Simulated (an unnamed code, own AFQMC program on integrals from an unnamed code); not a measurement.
# The rhodium atom (doublet): quantum Monte Carlo beside coupled cluster, def2-TZVPP

Aim: compute the rhodium atom (doublet) with auxiliary-field quantum Monte Carlo on the same integrals as coupled cluster, and set the energies side by side.

The runs use the unnamed code, Gaussian basis, and an in-house AFQMC program on its integrals; all values are calculated; def2-TZVPP, frozen cores.

To be run: PBE (unrestricted); r2SCAN (unrestricted); PBE0 (unrestricted); B3LYP (unrestricted); CCSD(T) on UHF; wB97M-V (unrestricted); B2PLYP (unrestricted); CCSDT(Q) on UHF; CCSD(T) on UHF; Phaseless AFQMC, CISD trial on UHF.

## Step 1: The atom

A free atom, in its lowest state of this spin that the program finds. No spin-orbit coupling is included. Elements past krypton take def2 core potentials.

1 atom, charge 0, spin multiplicity 2.

## Step 2: PBE (unrestricted)

Input file in.yaml:

```yaml
crystal:
  periodic: [false, false, false]
  atoms:
    - {symbol: Rh, position_ang: [0.000000, 0.000000, 0.000000]}
basis:
  gaussian: {orbitals: def2-TZVPP}
magnetization: {spin_polarized: true, initial_magnetization: 1}
hamiltonian: {xc: {name: PBE}}
output: {orbitals: {seedname: orbitals}}
```

Launch:

```
dft run in.yaml --threads 1 --pin off --events-out ev --progress --plain --max-ram 5632MiB --backend cpu
```

Standard output:

```text
Functional definition: PBE
  name "PBE"
  cite "Perdew, Burke & Ernzerhof, Phys. Rev. Lett. 77, 3865 (1996) doi:10.1103/PhysRevLett.77.3865"
  parent pbe
  parameter kappa = 0.804
  parameter beta = 0.06672455060314922
  exchange = pbe_x(kappa = kappa, mu = beta*pi^2/3)
  correlation = pbe_c(beta = beta)
345 factors; their error is unknown
mean field evaluation 1: about -2999.8739 eV, gradient 4.4e1 eV
mean field evaluation 2: about -2746.0251 eV, gradient 1.5e2 eV
mean field evaluation 4: about -2996.4917 eV, gradient 4.2e1 eV
mean field evaluation 8: about -3006.6317 eV, gradient 3.7e0 eV
mean field evaluation 16: about -3006.6940 eV, gradient 1.7e-3 eV
mean field evaluation 32: about -3004.7899 eV, gradient 1.7e1 eV
mean field evaluation 64: about -3006.5488 eV, gradient 2.4e-1 eV
mean field evaluation 96: about -3004.6725 eV, gradient 1.8e1 eV
mean field evaluation 128: about -3006.2573 eV, gradient 2.4e0 eV
mean field evaluation 160: about -3006.4290 eV, gradient 3.0e0 eV
mean field -3006.69404308 eV, -110.4939680728 hartree, gradient 5.3e-6 eV, S^2 1.443489; 10 other end points of the search recorded, 0 dependent functions left out
reference -3006.69407571 eV, -110.4939692717 hartree; 9, 8 occupied and 47, 48 virtual orbitals, 345 factors
Total energy: -3006.69407571 eV, -110.4939692717 hartree
```

Run time: 5.5 s. Hardware: 1 thread of AMD EPYC 7R13 (Zen 3), shared host; peak memory 1.6 GiB.

From the report: ⟨S²⟩ of the determinant 1.443 (pure doublet: 0.75). The determinant is far from a pure spin state, so its energy mixes those of several spin states (harmless only where they are near-degenerate, as at dissociation).

## Step 3: r2SCAN (unrestricted)

Changes to in.yaml since step 2:

```diff
@@ -7,3 +7,2 @@
 magnetization: {spin_polarized: true, initial_magnetization: 1}
-hamiltonian: {xc: {name: PBE}}
-output: {orbitals: {seedname: orbitals}}
+hamiltonian: {xc: {name: r2SCAN}}
```

The command is unchanged.

Standard output:

```text
Functional definition: r2SCAN
  name "r2SCAN"
  cite "Furness, Kaplan, Ning, Perdew & Sun, J. Phys. Chem. Lett. 11, 8208 (2020) doi:10.1021/acs.jpclett.0c02405"
  cite "Furness, Kaplan, Ning, Perdew & Sun, J. Phys. Chem. Lett. 11, 9248 (2020) doi:10.1021/acs.jpclett.0c03077"
  parent r2scan
  parameter k0 = 0.174
  parameter k1 = 0.065
  parameter a1 = 4.9479
  exchange = r2scan_x(k0 = k0, k1 = k1, a1 = a1)
  correlation = r2scan_c
345 factors; their error is unknown
mean field evaluation 1: about -3000.1613 eV, gradient 4.4e1 eV
mean field evaluation 2: about -2746.1299 eV, gradient 1.5e2 eV
mean field evaluation 4: about -2996.0469 eV, gradient 4.6e1 eV
mean field evaluation 8: about -3006.7999 eV, gradient 7.9e0 eV
mean field evaluation 16: about -3007.0394 eV, gradient 3.2e-2 eV
mean field evaluation 32: about -3006.2225 eV, gradient 9.1e0 eV
mean field evaluation 64: about -3006.7045 eV, gradient 4.1e0 eV
mean field evaluation 96: about -3006.7872 eV, gradient 5.3e0 eV
mean field evaluation 128: about -3007.0130 eV, gradient 1.7e0 eV
mean field evaluation 160: about -3007.0334 eV, gradient 4.4e-2 eV
mean field evaluation 192: about -3007.0116 eV, gradient 1.9e0 eV
mean field -3007.04092117 eV, -110.5067156075 hartree, gradient 6.4e-6 eV, S^2 1.759361; 4 other end points of the search recorded, 0 dependent functions left out
reference -3007.04093962 eV, -110.5067162855 hartree; 9, 8 occupied and 47, 48 virtual orbitals, 345 factors
Total energy: -3007.04093962 eV, -110.5067162855 hartree
```

It took 17 s on 1 thread of AMD EPYC 7R13 (Zen 3), shared host; peak memory 1.6 GiB.

From the report: ⟨S²⟩ of the determinant 1.759 (pure doublet: 0.75). The determinant is far from a pure spin state, so its energy mixes those of several spin states (harmless only where they are near-degenerate, as at dissociation).

## Step 4: PBE0 (unrestricted)

Changes to in.yaml since step 3:

```diff
@@ -7,2 +7,3 @@
 magnetization: {spin_polarized: true, initial_magnetization: 1}
-hamiltonian: {xc: {name: r2SCAN}}
+hamiltonian: {xc: {name: PBE0}}
+output: {orbitals: {seedname: orbitals}}
```

Same command.

Standard output:

```text
Functional definition: PBE0
  name "PBE0"
  cite "Adamo & Barone, J. Chem. Phys. 110, 6158 (1999) doi:10.1063/1.478522"
  cite "Perdew, Burke & Ernzerhof, Phys. Rev. Lett. 77, 3865 (1996) doi:10.1103/PhysRevLett.77.3865"
  parent pbe
  parameter a = 0.25
  parameter kappa = 0.804
  parameter beta = 0.06672455060314922
  exchange = (1 - a)*pbe_x(kappa = kappa, mu = beta*pi^2/3) + a*exact_x
  correlation = pbe_c(beta = beta)
381 factors; their error is unknown
mean field evaluation 1: about -2999.9514 eV, gradient 4.1e1 eV
mean field evaluation 2: about -2792.9988 eV, gradient 1.5e2 eV
mean field evaluation 4: about -3005.4616 eV, gradient 8.5e0 eV
mean field evaluation 8: about -3005.8390 eV, gradient 1.2e0 eV
mean field evaluation 16: about -3005.8850 eV, gradient 3.3e-3 eV
mean field evaluation 32: about -3005.8636 eV, gradient 1.4e0 eV
mean field -3005.88499056 eV, -110.4642359411 hartree, gradient 1.7e-5 eV, S^2 1.367401; 5 other end points of the search recorded, 0 dependent functions left out
reference -3005.88501668 eV, -110.4642369010 hartree; 9, 8 occupied and 47, 48 virtual orbitals, 381 factors
Total energy: -3005.88501668 eV, -110.4642369010 hartree
```

Run time: 2.6 s. Hardware: 1 thread of AMD EPYC 7R13 (Zen 3), shared host; peak memory 1.6 GiB.

From the report: ⟨S²⟩ of the determinant 1.367 (pure doublet: 0.75). The determinant is far from a pure spin state, so its energy mixes those of several spin states (harmless only where they are near-degenerate, as at dissociation).

## Step 5: B3LYP (unrestricted)

Changes to in.yaml since step 4:

```diff
@@ -7,3 +7,2 @@
 magnetization: {spin_polarized: true, initial_magnetization: 1}
-hamiltonian: {xc: {name: PBE0}}
-output: {orbitals: {seedname: orbitals}}
+hamiltonian: {xc: {name: B3LYP}}
```

The command is unchanged.

Standard output:

```text
Functional definition: B3LYP
  name "B3LYP"
  cite "Stephens, Devlin, Chabalowski & Frisch, J. Phys. Chem. 98, 11623 (1994) doi:10.1021/j100096a001"
  cite "Becke, Phys. Rev. A 38, 3098 (1988) doi:10.1103/PhysRevA.38.3098"
  cite "Lee, Yang & Parr, Phys. Rev. B 37, 785 (1988) doi:10.1103/PhysRevB.37.785"
  cite "Vosko, Wilk & Nusair, Can. J. Phys. 58, 1200 (1980) doi:10.1139/p80-159"
  parameter a0 = 0.2
  parameter ax = 0.72
  parameter ac = 0.81
  exchange = (1 - a0 - ax)*slater_x + ax*b88_x + a0*exact_x
  correlation = (1 - ac)*vwn_rpa_c + ac*lyp_c
366 factors; their error is unknown
mean field evaluation 1: about -3001.1772 eV, gradient 4.2e1 eV
mean field evaluation 2: about -2746.9305 eV, gradient 1.5e2 eV
mean field evaluation 4: about -3006.5791 eV, gradient 1.4e1 eV
mean field evaluation 8: about -3007.3487 eV, gradient 1.4e0 eV
mean field evaluation 16: about -3007.3798 eV, gradient 7.5e-3 eV
mean field evaluation 32: about -3007.3510 eV, gradient 9.7e-1 eV
mean field evaluation 64: about -3007.3798 eV, gradient 1.5e-5 eV
mean field -3007.37981822 eV, -110.5191698443 hartree, gradient 1.5e-5 eV, S^2 1.385164; 6 other end points of the search recorded, 0 dependent functions left out
reference -3007.37997865 eV, -110.5191757400 hartree; 9, 8 occupied and 47, 48 virtual orbitals, 366 factors
Total energy: -3007.37997865 eV, -110.5191757400 hartree
```

Wall time 4.4 s (1 thread of AMD EPYC 7R13 (Zen 3), shared host); peak memory 1.6 GiB.

From the report: ⟨S²⟩ of the determinant 1.385 (pure doublet: 0.75). The determinant is far from a pure spin state, so its energy mixes those of several spin states (harmless only where they are near-degenerate, as at dissociation).

## Step 6: CCSD(T) on UHF

Changes to in.yaml since step 5:

```diff
@@ -7,2 +7,2 @@
 magnetization: {spin_polarized: true, initial_magnetization: 1}
-hamiltonian: {xc: {name: B3LYP}}
+correlation: {method: ccsd_t, electrons: outside_noble_gas, hamiltonian_folder: ham}
```

Launch:

```
dft run in.yaml --threads 1 --pin off --events-out ev --progress --plain --max-ram 16896MiB --backend cuda --devices 0, --max-vram 18GiB
```

Standard output:

```text
Functional definition: HF
  name "HF"
  cite "Fock, Z. Phys. 61, 126 (1930) doi:10.1007/BF01340294"
  parent pbe
  exchange = exact_x
  correlation = 0
404 factors; integrals over basis functions are off by at most 1.9e-4 eV
mean field evaluation 1: about -2980.7768 eV, gradient 3.6e1 eV
mean field evaluation 2: about -2980.7768 eV, gradient 3.6e1 eV
mean field evaluation 4: about -2984.6677 eV, gradient 1.1e0 eV
mean field evaluation 8: about -2984.7031 eV, gradient 4.3e-1 eV
mean field evaluation 16: about -2985.6716 eV, gradient 1.7e0 eV
mean field evaluation 32: about -2983.3787 eV, gradient 2.2e1 eV
mean field evaluation 64: about -2984.7254 eV, gradient 1.3e0 eV
mean field evaluation 96: about -2985.8637 eV, gradient 1.9e-6 eV
mean field evaluation 128: about -2985.2864 eV, gradient 2.5e-3 eV
mean field evaluation 160: about -2985.0866 eV, gradient 5.5e-2 eV
mean field evaluation 192: about -2985.2541 eV, gradient 7.3e-1 eV
mean field evaluation 224: about -2985.2361 eV, gradient 1.1e-1 eV
mean field evaluation 256: about -2984.6692 eV, gradient 1.1e-1 eV
mean field evaluation 288: about -2985.8637 eV, gradient 1.1e-2 eV
mean field evaluation 320: about -2985.5792 eV, gradient 3.1e-2 eV
mean field evaluation 352: about -2983.5322 eV, gradient 8.2e-2 eV
mean field evaluation 384: about -2984.8067 eV, gradient 2.9e0 eV
mean field evaluation 416: about -2984.6101 eV, gradient 1.2e0 eV
mean field evaluation 448: about -2984.5646 eV, gradient 4.3e0 eV
mean field evaluation 480: about -2983.8464 eV, gradient 3.4e0 eV
mean field evaluation 512: about -2983.7364 eV, gradient 6.0e-1 eV
mean field evaluation 544: about -2983.5966 eV, gradient 1.7e0 eV
mean field evaluation 576: about -2984.6996 eV, gradient 4.3e-1 eV
mean field evaluation 608: about -2983.1175 eV, gradient 2.4e-3 eV
mean field evaluation 640: about -2983.5484 eV, gradient 2.5e0 eV
mean field evaluation 672: about -2982.8728 eV, gradient 9.0e-1 eV
mean field evaluation 704: about -2982.8293 eV, gradient 3.1e-3 eV
mean field evaluation 736: about -2982.1515 eV, gradient 1.4e0 eV
mean field evaluation 768: about -2985.5921 eV, gradient 9.5e0 eV
mean field evaluation 800: about -2985.8541 eV, gradient 3.0e-1 eV
mean field evaluation 832: about -2985.5792 eV, gradient 3.9e-4 eV
mean field evaluation 864: about -2985.2165 eV, gradient 1.9e0 eV
mean field evaluation 896: about -2985.2864 eV, gradient 1.5e-2 eV
mean field evaluation 928: about -2985.2319 eV, gradient 1.3e-1 eV
mean field evaluation 960: about -2985.2365 eV, gradient 1.9e-1 eV
mean field evaluation 992: about -2985.0560 eV, gradient 2.0e0 eV
mean field evaluation 1024: about -2985.0860 eV, gradient 1.0e-1 eV
mean field evaluation 1056: about -2985.0867 eV, gradient 3.8e-3 eV
mean field evaluation 1088: about -2984.7214 eV, gradient 1.0e1 eV
mean field evaluation 1120: about -2984.9994 eV, gradient 6.6e-1 eV
mean field evaluation 1152: about -2984.0380 eV, gradient 2.3e1 eV
mean field evaluation 1184: about -2985.2367 eV, gradient 8.4e-3 eV
mean field evaluation 1216: about -2984.6397 eV, gradient 9.1e-7 eV
mean field -2985.86366473 eV, -109.7284657877 hartree, gradient 2.3e-6 eV, S^2 1.759387; 24 other end points of the search recorded, 0 dependent functions left out
determinant -2985.86366473 eV, -109.7284657877 hartree, with singles and doubles -2992.37072413 eV, -109.9675958102 hartree
determinant -2985.57924002 eV, -109.7180133724 hartree, with singles and doubles -2992.17186699 eV, -109.9602879449 hartree
determinant -2985.28639184 eV, -109.7072514003 hartree, with singles and doubles -2992.11524713 eV, -109.9582072033 hartree
determinant -2985.23666290 eV, -109.7054238953 hartree, with singles and doubles -2991.99996577 eV, -109.9539706917 hartree
determinant -2985.08665588 eV, -109.6999112390 hartree, with singles and doubles -2991.86064570 eV, -109.9488507735 hartree
determinant -2984.86030774 eV, -109.6915930983 hartree, with singles and doubles -2992.19617952 eV, -109.9611814141 hartree
determinant -2984.69195414 eV, -109.6854062177 hartree, with singles and doubles -2991.46753278 eV, -109.9344041402 hartree
determinant -2984.67529548 eV, -109.6847940234 hartree, with singles and doubles -2992.06043304 eV, -109.9561928230 hartree
determinant -2984.63974103 eV, -109.6834874214 hartree, with singles and doubles -2992.03975522 eV, -109.9554329270 hartree
determinant -2984.63267564 eV, -109.6832277732 hartree, with singles and doubles -2991.35935666 eV, -109.9304287412 hartree
determinant -2983.55817648 eV, -109.6437406574 hartree, with singles and doubles -2990.60041361 eV, -109.9025380985 hartree
determinant -2983.53180956 eV, -109.6427716908 hartree, with singles and doubles -2990.02753250 eV, -109.8814851058 hartree
determinant -2983.11746903 eV, -109.6275449573 hartree, with singles and doubles -2989.17247328 eV, -109.8500622593 hartree
determinant -2982.86289921 eV, -109.6181896888 hartree, with singles and doubles -2989.00605325 eV, -109.8439464359 hartree
determinant -2982.82927341 eV, -109.6169539634 hartree, with singles and doubles -2988.94445611 eV, -109.8416827826 hartree
determinant -2985.86366473 eV, -109.7284657877 hartree, with singles and doubles -2992.37924721 eV, -109.9679090273 hartree
determinant -2985.57924002 eV, -109.7180133724 hartree, with singles and doubles -2992.18043969 eV, -109.9606029860 hartree
determinant -2985.28639184 eV, -109.7072514003 hartree, with singles and doubles -2992.19004296 eV, -109.9609558995 hartree
determinant -2985.23666290 eV, -109.7054238953 hartree, with singles and doubles -2992.01951164 eV, -109.9546889891 hartree
determinant -2985.08665588 eV, -109.6999112390 hartree, with singles and doubles -2991.88169120 eV, -109.9496241814 hartree
determinant -2984.86030774 eV, -109.6915930983 hartree, with singles and doubles -2992.20307281 eV, -109.9614347375 hartree
determinant -2984.67529548 eV, -109.6847940234 hartree, with singles and doubles -2992.06337460 eV, -109.9563009233 hartree
determinant -2984.63974103 eV, -109.6834874214 hartree, with singles and doubles -2992.04923315 eV, -109.9557812343 hartree
4 core orbitals not correlated: weight in the atoms' cores, before any rotation towards them, 0.999 or more for the frozen orbitals, at most 0.000 for the correlated occupied ones
reference -2985.86366473 eV, -109.7284657877 hartree; 5, 4 occupied and 47, 48 virtual orbitals, 404 factors
second order -6.58475706 eV of doubles, -0.00000000 eV of singles
cycle   1  -6.51558248 eV  change  -1.1e-10 eV  update   1.9e-6
perturbative correction -0.27254009 eV, -0.0100156635 hartree
WARN: the results are in doubt because among natural orbitals the method converges to other amplitudes
Total energy: -2992.65178729 eV, -109.9779246908 hartree
In doubt: among natural orbitals the method converges to other amplitudes
```

It took 52 s on 1 × NVIDIA H100 80GB HBM3 with 1 thread of AMD EPYC 7R13 (Zen 3), shared host; peak host memory 1.6 GiB.

From the report: ⟨S²⟩ of the determinant 1.759 (pure doublet: 0.75); correlation -6.7881 eV; T1 0.020; largest double amplitude 0.08. The determinant is far from a pure spin state, so its energy mixes those of several spin states (harmless only where they are near-degenerate, as at dissociation). The program marks this result as in doubt; its last lines say why.

This run also writes the integrals to the folder ham.

## Step 7: wB97M-V (unrestricted)

Input file in.yaml:

```yaml
crystal:
  periodic: [false, false, false]
  atoms:
    - {symbol: Rh, position_ang: [0.000000, 0.000000, 0.000000]}
basis:
  gaussian: {orbitals: def2-TZVPP}
magnetization: {spin_polarized: true, initial_magnetization: 1}
hamiltonian: {xc: {name: wB97M-V}}
output: {orbitals: {seedname: orbitals}}
```

Launch:

```
dft run in.yaml --threads 1 --pin off --events-out ev --progress --plain --max-ram 5632MiB --backend cpu
```

Standard output:

```text
Functional definition: wB97M-V
  name "wB97M-V"
  cite "Mardirossian & Head-Gordon, J. Chem. Phys. 144, 214110 (2016) doi:10.1063/1.4952647"
  cite "Becke, J. Chem. Phys. 107, 8554 (1997) doi:10.1063/1.475007"
  cite "Vydrov & Van Voorhis, J. Chem. Phys. 133, 244103 (2010) doi:10.1063/1.3521275"
  # Of w^i u^j: cxij and so on, Table III.
  parameter omega = 0.3/bohr
  parameter cx = 0.15
  parameter cx01 = 1.007
  parameter cx10 = 0.259
  parameter css00 = 0.443
  parameter css04 = -1.437
  parameter css10 = -4.535
  parameter css20 = -3.390
  parameter css43 = 4.278
  parameter cos00 = 1.000
  parameter cos10 = 1.358
  parameter cos20 = 2.924
  parameter cos21 = -8.812
  parameter cos60 = -1.390
  parameter cos61 = 9.142
  parameter b = 6.0
  parameter c = 0.01
  gx(w, u) = 1 - cx + cx01*u + cx10*w
  gss(w, u) = css00 + css04*u^4 + css10*w + css20*w^2 + css43*w^4*u^3
  gos(w, u) = cos00 + cos10*w + (cos20 + cos21*u)*w^2 + (cos60 + cos61*u)*w^6
  exchange = spin_sum(e_x_unif_sr(omega)*gx(b97_w, b97_u_x)) + cx*exact_x_sr(omega) + exact_x_lr(omega)
  correlation = spin_sum(e_c_pw_mod_same_spin*gss(b97_w, b97_u_same))
      + integral(e_c_pw_mod_opposite_spin*gos(b97_w_opposite, b97_u_opposite)) + vv10(b, c)
361 factors; their error is unknown
70 factors; integrals over basis functions are off by at most 5.2e-5 eV
mean field evaluation 1: about -2998.2767 eV, gradient 4.1e1 eV
mean field evaluation 2: about -2993.4533 eV, gradient 6.0e1 eV
mean field evaluation 4: about -3003.9066 eV, gradient 5.9e-1 eV
mean field evaluation 8: about -3003.9186 eV, gradient 1.1e-1 eV
mean field evaluation 16: about -3003.9373 eV, gradient 2.9e-2 eV
mean field evaluation 32: about -3003.9277 eV, gradient 6.1e-1 eV
mean field evaluation 64: about -3003.9423 eV, gradient 3.2e-2 eV
mean field -3003.95840127 eV, -110.3934350905 hartree, gradient 9.1e-6 eV, S^2 1.068033; 5 other end points of the search recorded, 0 dependent functions left out
reference -3003.95844252 eV, -110.3934366063 hartree; 9, 8 occupied and 47, 48 virtual orbitals, 361 factors
Total energy: -3003.95844252 eV, -110.3934366063 hartree
```

Run time: 28 s. Hardware: 1 thread of AMD EPYC 7R13 (Zen 3), shared host; peak memory 1.6 GiB.

From the report: ⟨S²⟩ of the determinant 1.068 (pure doublet: 0.75).

## Step 8: B2PLYP (unrestricted)

Changes to in.yaml since step 7:

```diff
@@ -7,3 +7,3 @@
 magnetization: {spin_polarized: true, initial_magnetization: 1}
-hamiltonian: {xc: {name: wB97M-V}}
-output: {orbitals: {seedname: orbitals}}
+hamiltonian: {xc: {name: B2PLYP}}
+correlation: {electrons: outside_noble_gas}
```

Same command.

Standard output:

```text
Functional definition: B2PLYP
  name "B2PLYP"
  cite "Grimme, J. Chem. Phys. 124, 034108 (2006) doi:10.1063/1.2148954"
  cite "Becke, Phys. Rev. A 38, 3098 (1988) doi:10.1103/PhysRevA.38.3098"
  cite "Lee, Yang & Parr, Phys. Rev. B 37, 785 (1988) doi:10.1103/PhysRevB.37.785"
  parameter a = 0.53
  parameter c = 0.27
  exchange = (1 - a)*b88_x + a*exact_x
  correlation = (1 - c)*lyp_c + c*(mp2_os + mp2_ss)
404 factors; integrals over basis functions are off by at most 1.9e-4 eV
mean field evaluation 1: about -2993.5663 eV, gradient 3.9e1 eV
mean field evaluation 2: about -2993.5668 eV, gradient 3.9e1 eV
mean field evaluation 4: about -2998.2496 eV, gradient 8.8e0 eV
mean field evaluation 8: about -2998.6265 eV, gradient 4.7e-1 eV
mean field evaluation 16: about -2998.7575 eV, gradient 1.8e-1 eV
mean field evaluation 32: about -2997.6072 eV, gradient 1.3e1 eV
mean field evaluation 64: about -2998.7701 eV, gradient 1.5e-4 eV
mean field evaluation 96: about -2998.9411 eV, gradient 1.8e0 eV
mean field evaluation 128: about -2986.0687 eV, gradient 2.5e1 eV
mean field evaluation 160: about -2998.8789 eV, gradient 1.1e-2 eV
mean field evaluation 192: about -2998.9256 eV, gradient 1.6e0 eV
mean field -2999.12530798 eV, -110.2158221881 hartree, gradient 2.7e-6 eV, S^2 1.755505; 18 other end points of the search recorded, 0 dependent functions left out
4 core orbitals not correlated: weight in the atoms' cores, before any rotation towards them, 1.000 or more for the frozen orbitals, at most 0.000 for the correlated occupied ones
reference -2999.12539982 eV, -110.2158255630 hartree; 5, 4 occupied and 47, 48 virtual orbitals, 404 factors
second order -7.87796254 eV of doubles, -0.00000000 eV of singles
Total energy: -3001.25244970 eV, -110.2939932046 hartree
```

Run time: 11 s. Hardware: 1 thread of AMD EPYC 7R13 (Zen 3), shared host; peak memory 1.6 GiB.

From the report: ⟨S²⟩ of the determinant 1.756 (pure doublet: 0.75). The determinant is far from a pure spin state, so its energy mixes those of several spin states (harmless only where they are near-degenerate, as at dissociation).

[end of part 1 of 2]
